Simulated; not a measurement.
# SnO2: a relaxation, part 3 of 3

Aim: relax the cell and atoms of SnO2.

DFT r2SCAN, scalar-relativistic, plane waves, PAW.

### 4 The relaxation

Input file input.yaml:

```yaml
crystal:
  lattice:
    - [5.1011480293, 0.0, 0.0]
    - [0.0, 5.1011480293, 0.0]
    - [0.0, 0.0, 5.1011480293]
  atoms:
    - { symbol: Sn, position: [0.0, 0.5, 0.5] }
    - { symbol: Sn, position: [0.5, 0.5, 0.0] }
    - { symbol: Sn, position: [0.5, 0.0, 0.5] }
    - { symbol: Sn, position: [0.0, 0.0, 0.0] }
    - { symbol: O, position: [0.3397299931, 0.1602700069, 0.8397299931] }
    - { symbol: O, position: [0.1602700069, 0.8397299931, 0.3397299931] }
    - { symbol: O, position: [0.8397299931, 0.3397299931, 0.1602700069] }
    - { symbol: O, position: [0.6602700069, 0.6602700069, 0.6602700069] }
    - { symbol: O, position: [0.3397299931, 0.3397299931, 0.3397299931] }
    - { symbol: O, position: [0.1602700069, 0.6602700069, 0.8397299931] }
    - { symbol: O, position: [0.8397299931, 0.1602700069, 0.6602700069] }
    - { symbol: O, position: [0.6602700069, 0.8397299931, 0.1602700069] }
basis:
  ecutwfc: 500
kpoints:
  mp_grid: { grid: [6, 6, 6] }
hamiltonian:
  xc: r2scan
scf:
  occupations: { method: gaussian, width: 0.02 }
output:
  forces: true
  stress: true
  eigenvalues: true
relax:
  adjacent_minimum: "off"
  f_tol: 0.005
  max_steps: 80
  cell: { stress_tol: 0.05 }
```

Launch:

```
$ dft run input.yaml --threads 2 --pin off --max-ram 5120MiB --backend cpu --events-out ev --progress --plain --runs-dir out
```

Log:

```text
Warning: RAYON_NUM_THREADS=2 ignored (pool sized by the plan → 2); use --threads N
Engine: dft, x86_64-unknown-linux-gnu
Pseudopotentials: kind: paw
Pseudopotential: Sn, paw, valence charge 14, recommended cutoff 500 eV (meta_gga), Sn.paw
Pseudopotential: O, paw, valence charge 6, recommended cutoff 500 eV (meta_gga), O.paw
Functional definition: r2SCAN
  parameter k0 = 0.174
  parameter k1 = 0.065
  parameter a1 = 4.9479
  exchange = r2scan_x(k0 = k0, k1 = k1, a1 = a1)
  correlation = r2scan_c
Crystal: 12 atoms, lattice volume = 132.741 Å³
Basis set: ecut = 500 eV, 3407 PW (Γ), exchange–correlation on 160×160×160 points (64 copies of the dense FFT grid, shifted against one another)
Bands: 64, of which v1, the nominal top of the filled ones, is band 52 counted from 1 (51 counted from 0)
Symmetry: 24 space group operations
Space group: Pa-3 (ITA 205), of the structure as read, at distance tolerance 5.1e-5 Å
k-points: 24 of 216
Non-local potential: Sn, projectors of the file, l = 0: 2, l = 1: 2, l = 2: 2, l = 3: 2
Non-local potential: O, projectors of the file, l = 0: 2, l = 1: 2, l = 2: 1
PAW form: soft (Blöchl's): semilocal exchange-correlation on the pseudo side does not see the compensation charge
PAW frozen core: Sn, regenerated for the run's functional (the file was generated under x = pbe(κ = 0.804, μ = 0.2195149727645171), c = pbe(β = 0.06672455060314922))
PAW frozen core: O, regenerated for the run's functional (the file was generated under x = pbe(κ = 0.804, μ = 0.2195149727645171), c = pbe(β = 0.06672455060314922))
PAW one-centre angular grid: Sn, 590 points (default); XC on 249 of its mesh's 2787 points in the sphere
PAW one-centre angular grid: O, 302 points (default); XC on 160 Gauss nodes
Initial density: superposition of atomic densities (neutral atoms: chi_scale 0, normalization atom), corrected by the library's trained network
Initial wavefunctions: pseudopotential atomic-orbital guess
Functional: x = r2scan, c = r2scan; τ floored in thin density (d = 2e-4 eV/Å³)
SCF iter   1: F=—  HF=-28703.455631 eV  |F-HF|=—  |Δ(HF+E_count)|=         —  Δρ=1.08e-2  dr2=1.21e-1  dr2_τ=5.32e-1  ethr=1.77e-3  ⟨swp⟩=6.2  Hψ=6119  notcnv=0  defer=20
preconditioner: auto → Resta (q_TF=auto, 2.620 Å⁻¹)  ε∞=3.6  [insulator: Δε(μ)=1.646 eV  Ē_g=20.565 eV  σ=0.020 eV  W_gap=1.00  n_scr=32 (ndim 8)  ℏωp=32.9 eV  f_vac=0.000  D(μ)=0.00/eV (n_scr^D=0)  ε∞_Penn≈3.6]
SCF iter   2: F=—  HF=-28703.672487 eV  |F-HF|=—  |Δ(HF+E_count)|=   2.17e-1  Δρ=6.46e-3  dr2=3.25e-2  dr2_τ=2.05e-3  ethr=1.16e-4  ⟨swp⟩=2.2  Hψ=2655  notcnv=0  defer=176
SCF iter   3: F=—  HF=-28703.669589 eV  |F-HF|=—  |Δ(HF+E_count)|=   2.90e-3  Δρ=7.85e-4  dr2=6.08e-4  dr2_τ=1.47e-4  ethr=3.13e-5  ⟨swp⟩=3.0  Hψ=2098  notcnv=0  defer=176
SCF iter   4: F=—  HF=-28703.669746 eV  |F-HF|=—  |Δ(HF+E_count)|=   1.57e-4  Δρ=1.83e-4  dr2=2.90e-5  dr2_τ=3.26e-6  ethr=5.85e-7  ⟨swp⟩=3.0  Hψ=2498  notcnv=0  defer=176
SCF iter   5: F=—  HF=-28703.669756 eV  |F-HF|=—  |Δ(HF+E_count)|=   1.00e-5  Δρ=4.28e-5  dr2=2.16e-6  dr2_τ=1.90e-7  ethr=2.79e-8  ⟨swp⟩=2.8  Hψ=2388  notcnv=0  defer=176
SCF iter   6: F=—  HF=-28703.669755 eV  |F-HF|=—  |Δ(HF+E_count)|=   2.43e-7  Δρ=1.89e-5  dr2=5.12e-7  dr2_τ=2.53e-8  ethr=2.08e-9  ⟨swp⟩=2.8  Hψ=2927  notcnv=0  defer=176
SCF iter   7: F=-28703.669755 eV  HF=-28703.669755 eV  |F-HF|=2.77e-8  |Δ(HF+E_count)|=   1.15e-7  Δρ=5.76e-6  dr2=4.67e-8  dr2_τ=8.08e-10  ethr=9.62e-11  ⟨swp⟩=10.0  Hψ=7324  notcnv=0
SCF 1 converged in 7 iterations: F = -28703.669755 eV  dr2 = 4.67e-8
relax step   1: F+E_penalty+E_count = -28703.66975529 eV  Δ(F+E_penalty+E_count) = +0.000e0 eV  max|allowed force component| = 3.182e-4 eV/Å  Δτ_max = 0.0000 Å  P = -0.044 GPa  Ω = 132.741 Å³  (7 SCF iters, dr2 threshold 1.00e-7 eV, accepted)
Initial density: handed on by an earlier stage of this run
Initial wavefunctions: pseudopotential atomic-orbital guess (no wavefunctions were taken with the density)
iter 1 solved again at ethr=7.64e-8 eV; its pass at ethr=3.10e-3 eV (dr2=7.95e-5 eV) is discarded
SCF iter   1: F=—  HF=-28703.669754 eV  |F-HF|=—  |Δ(HF+E_count)|=         —  Δρ=7.37e-6  dr2=7.44e-8  dr2_τ=1.74e-9  ethr=7.64e-8  ⟨swp⟩=3.5  Hψ=10530  notcnv=0
preconditioner: auto → Resta (q_TF=auto, 2.620 Å⁻¹)  ε∞=3.6  [insulator: Δε(μ)=1.593 eV  Ē_g=20.543 eV  σ=0.020 eV  W_gap=1.00  n_scr=32 (ndim 8)  ℏωp=32.9 eV  f_vac=0.000  D(μ)=0.00/eV (n_scr^D=0)  ε∞_Penn≈3.6]
SCF iter   2: F=—  HF=-28703.669755 eV  |F-HF|=—  |Δ(HF+E_count)|=   1.12e-6  Δρ=3.44e-6  dr2=5.59e-9  dr2_τ=3.81e-9  ethr=7.15e-11  ⟨swp⟩=3.0  Hψ=3203  notcnv=0
SCF iter   3: F=—  HF=-28703.669755 eV  |F-HF|=—  |Δ(HF+E_count)|=  5.24e-10  Δρ=1.58e-6  dr2=1.52e-9  dr2_τ=1.80e-10  ethr=5.38e-12  ⟨swp⟩=2.0  Hψ=2045  notcnv=0
SCF iter   4: F=-28703.669755 eV  HF=-28703.669755 eV  |F-HF|=2.91e-11  |Δ(HF+E_count)|=  6.33e-10  Δρ=2.74e-7  dr2=1.04e-10  dr2_τ=6.76e-12  ethr=1.00e-12  ⟨swp⟩=3.7  Hψ=6046  notcnv=0
SCF 2 converged in 4 iterations: F = -28703.669755 eV  dr2 = 1.04e-10
relax step   2: F+E_penalty+E_count = -28703.66975531 eV  Δ(F+E_penalty+E_count) = -2.086e-8 eV  max|allowed force component| = 3.280e-4 eV/Å  Δτ_max = 0.0000 Å  P = -0.044 GPa  Ω = 132.741 Å³  stress off target by 4.39e-2 GPa  SCF on the basis re-selected at this cell (its energy is not comparable with the rows above)  (4 SCF iters)
basis re-selected at this cell: Δ(F+E_penalty+E_count) = -2.086e-8 eV, ΔP = -0.000 GPa vs the last step (what re-selecting the basis moved, of the pressure what is left beyond the Pulay correction that the steps carried, after the strain that the cell walked since its last selection, with what the two solves' SCF thresholds leave and, on support functions, any second-order correction that the steps lacked; it is no measure of the basis error at this ecutwfc). This SCF's stress stands 4.39e-2 GPa from its target on what of the cell is left free (relax.cell.stress_tol is 5.00e-2 GPa) and its largest allowed force component is 3.28e-4 eV/Å (relax.f_tol is 5.00e-3 eV/Å): within both
SCF converged after 4 iterations
Free energy (F): -28703.669755 eV
Harris-Foulkes:  -28703.669755 eV  (|F-HF|=2.91e-11)
Internal energy: -28703.669755 eV  (E = F + TS)
E sigma→0 (E₀):  -28703.669755 eV
Fermi energy:    11.151774 eV
--- Per-component energies (eV) ---
  E_band       = -166.348939
  E_kinetic    = 2172.930650
  E_local      = -4820.994150  (includes V_loc(G=0)·N_el)
  E_nonlocal   = 262.626292
  E_hartree    = 2609.826895
  E_xc         = -2073.098422
  E_vxc        = -1246.533169  (∫ρ·V_xc dr)
  E_paw        = -17970.506616  (= ΣΔE_a)
  E_vpaw       = -1831.979736  (= ΣTr[D̂ρ^β])
  E_aug_tail   = 0.008159  (compensation charges beyond the density's cutoff)
  E_vtau       = 77.938843  (kinetic-family band-sum trace: ∫τ·v_τ [+ j·A + Jᵃ·Aᵃ] dr)
  E_ewald      = -8887.148315
  E_core_change = 2.685752  (= ΣΔE_core)
  E_smearing   = -0.000000  (= −TS)
  E_closure    = 0.000000  (closes the sum)
  Σ components = -28703.669755   (vs F -28703.669755, Δ=0.00e0)
--- Forces (eV/Å), atoms counted from 1 ---
  atom   1  Sn     0.00000000    -0.00000000     0.00000000
  atom   2  Sn     0.00000000    -0.00000000     0.00000000
  atom   3  Sn     0.00000000    -0.00000000     0.00000000
  atom   4  Sn     0.00000000    -0.00000000    -0.00000000
  atom   5  O     -0.00032798     0.00032798    -0.00032798
  atom   6  O      0.00032798    -0.00032798    -0.00032798
  atom   7  O     -0.00032798    -0.00032798     0.00032798
  atom   8  O      0.00032798     0.00032798     0.00032798
  atom   9  O     -0.00032798    -0.00032798    -0.00032798
  atom  10  O      0.00032798     0.00032798    -0.00032798
  atom  11  O     -0.00032798     0.00032798     0.00032798
  atom  12  O      0.00032798    -0.00032798     0.00032798
  max |Σ_I F_I| component: 6.94e-18 eV/Å
--- Stress (GPa, compression-positive) ---
       -0.043876      -0.000000       0.000000
       -0.000000      -0.043876       0.000000
        0.000000       0.000000      -0.043876
  P = ⅓ Tr σ = -0.0439 GPa (-0.439 kbar)
--- Band table (eV; the first three rows and the last of 24) ---
  k-point 0: bands = ["-11.2024", "-11.2024", "-11.2024", "-10.2475", "-10.2475", "-10.2475", "-10.2359", "-10.1877", "-10.1877", "-10.1109", "-10.1109", "-10.1109", "-10.0403", "-10.0403", "-10.0403", "-9.9638", "-9.9638", "-9.9638", "-9.9579", "-9.9579", "-9.4008", "-7.8456", "-7.8456", "-7.8456", "-6.8180", "-5.7610", "-5.7610", "-5.7610", "3.2824", "3.2824", "3.2824", "5.0557", "5.0557", "5.0557", "5.4646", "5.4646", "7.7176", "7.7176", "7.7176", "8.2412", "8.2412", "8.2412", "8.5210", "9.3175", "9.3175", "9.3175", "9.6905", "9.6905", "10.0612", "10.2696", "10.2696", "10.2696", "11.9481", "17.3055", "17.3055", "17.3055", "18.8836", "18.8836", "18.8836", "20.0106", "20.0106", "20.0106", "20.3504", "23.0277"]
  k-point 1: bands = ["-11.1655", "-11.1615", "-11.1551", "-10.3010", "-10.2906", "-10.2897", "-10.2408", "-10.2098", "-10.1858", "-10.1282", "-10.1086", "-10.1072", "-10.0596", "-10.0526", "-10.0413", "-9.9780", "-9.9711", "-9.9696", "-9.9655", "-9.9613", "-9.3392", "-7.9961", "-7.6969", "-7.6621", "-6.7805", "-5.8732", "-5.8338", "-5.7952", "3.0947", "3.1650", "3.5240", "5.0938", "5.1511", "5.3091", "5.4171", "5.8337", "7.4798", "7.4971", "7.7902", "7.9210", "8.3494", "8.3522", "8.4535", "9.2378", "9.3058", "9.3942", "9.4947", "9.6385", "9.9670", "10.1645", "10.2305", "10.2895", "12.6481", "16.8629", "16.9236", "17.1463", "19.0060", "19.1220", "19.3598", "19.9516", "20.0427", "20.3135", "20.3392", "22.5639"]
  k-point 2: bands = ["-11.0695", "-11.0595", "-11.0168", "-10.5334", "-10.4390", "-10.4389", "-10.2241", "-10.1959", "-10.1541", "-10.1413", "-10.1124", "-10.1036", "-10.0596", "-10.0578", "-10.0395", "-10.0029", "-9.9861", "-9.9836", "-9.9693", "-9.9684", "-9.1366", "-8.3648", "-7.3419", "-7.2181", "-6.7579", "-6.2007", "-5.9760", "-5.8874", "2.8405", "2.9306", "4.2026", "5.1853", "5.3396", "5.3605", "5.9399", "6.4721", "6.8217", "7.0631", "7.1294", "8.2322", "8.2868", "8.4373", "8.5869", "8.7808", "9.1252", "9.3449", "9.5350", "9.7210", "9.7614", "10.0718", "10.2705", "10.3258", "13.8635", "16.1024", "16.3530", "16.7302", "19.1234", "19.2658", "19.8526", "20.2416", "20.2624", "20.6082", "21.0056", "21.7890"]
  k-point 23: bands = ["-11.0538", "-11.0538", "-11.0538", "-11.0538", "-10.2115", "-10.2115", "-10.2115", "-10.2115", "-10.1312", "-10.1312", "-10.1312", "-10.1312", "-9.9932", "-9.9932", "-9.9932", "-9.9932", "-9.9880", "-9.9880", "-9.9880", "-9.9880", "-7.8396", "-7.8396", "-7.8396", "-7.8396", "-6.5823", "-6.5823", "-6.5823", "-6.5823", "4.3315", "4.3315", "4.3315", "4.3315", "6.2495", "6.2495", "6.2495", "6.2495", "6.6528", "6.6528", "6.6528", "6.6528", "8.6387", "8.6387", "8.6387", "8.6387", "9.1938", "9.1938", "9.1938", "9.1938", "9.6941", "9.6941", "9.6941", "9.6941", "16.5029", "16.5029", "16.5029", "16.5029", "18.7435", "18.7435", "18.7435", "18.7435", "22.7090", "22.7090", "22.7090", "22.7090"]
--- Relaxed structure (1 steps of the walk, 1 accepted, 1 SCFs on fresh bases) ---
  F+E_penalty+E_count = -28703.66975531 eV   max|allowed force component| = 3.280e-4 eV/Å   (the final SCF, on the basis selected at the relaxed cell)
  cell:  # Å, volume = 132.7406 Å³
    - [5.1011480293, 0.0, 0.0]
    - [0.0, 5.1011480293, 0.0]
    - [0.0, 0.0, 5.1011480293]
  atoms:
    - { symbol: Sn, position: [0.0, 0.5, 0.5] }
    - { symbol: Sn, position: [0.5, 0.5, 0.0] }
    - { symbol: Sn, position: [0.5, 0.0, 0.5] }
    - { symbol: Sn, position: [0.0, 0.0, 0.0] }
    - { symbol: O, position: [0.3397299931, 0.1602700069, 0.8397299931] }
    - { symbol: O, position: [0.1602700069, 0.8397299931, 0.3397299931] }
    - { symbol: O, position: [0.8397299931, 0.3397299931, 0.1602700069] }
    - { symbol: O, position: [0.6602700069, 0.6602700069, 0.6602700069] }
    - { symbol: O, position: [0.3397299931, 0.3397299931, 0.3397299931] }
    - { symbol: O, position: [0.1602700069, 0.6602700069, 0.8397299931] }
    - { symbol: O, position: [0.8397299931, 0.1602700069, 0.6602700069] }
    - { symbol: O, position: [0.6602700069, 0.8397299931, 0.1602700069] }
```

Wall time 23 s (2 threads of AMD EPYC 7R32 (Zen 2), shared host); peak memory 0.85 GiB.

The steps of the relaxation:

| step | energy from step 1 (eV/cell) | largest force component (eV/Å) | pressure (GPa) | volume (Å³) |
| --- | --- | --- | --- | --- |
| 1 | 0.0000 | 0.0003 | -0.04 | 132.74 |
| 2 | 0.0000 | 0.0003 | -0.04 | 132.74 |

Step 1 is the start. Step 2 repeats the geometry before it on a plane-wave basis chosen anew for that cell, so its energy need not be comparable with the rows above.

|  | before | after | change |
| --- | --- | --- | --- |
| a (Å) | 5.101 | 5.101 | 0.0 % |
| b (Å) | 5.101 | 5.101 | 0.0 % |
| c (Å) | 5.101 | 5.101 | 0.0 % |
| volume (Å³/atom) | 11.06 | 11.06 | 0.0 % |
| shortest distance (Å) | 2.083 | 2.083 | 0.0 % |
| space group (0.01 Å) | Pa-3 | Pa-3 | same |

The run keeps the 24 symmetry operations of the start, so it could not have lowered the symmetry.

### 5 Summary of results

What follows sums up all 3 parts. Changes of volume or cell count from the first structure of part 1.

```
                                                               quantity                                                                      value
                                                           relaxed cell  a = 5.101 Å, b = 5.101 Å, c = 5.101 Å, α = 90.00°, β = 90.00°, γ = 90.00°
                                                   space group (0.01 Å)                                                             Pa-3 (No. 205)
                                                                 volume                                                              11.06 Å³/atom
formation energy (elements from runs with the same settings, not shown)                                                              -1.77 eV/atom
                                                        gap on the mesh                                                                    1.59 eV
```

What this shows: The relaxed volume is 4.2 % smaller than at the start.

Spin-orbit coupling is left out, though the cell holds Sn; it can move the gap.
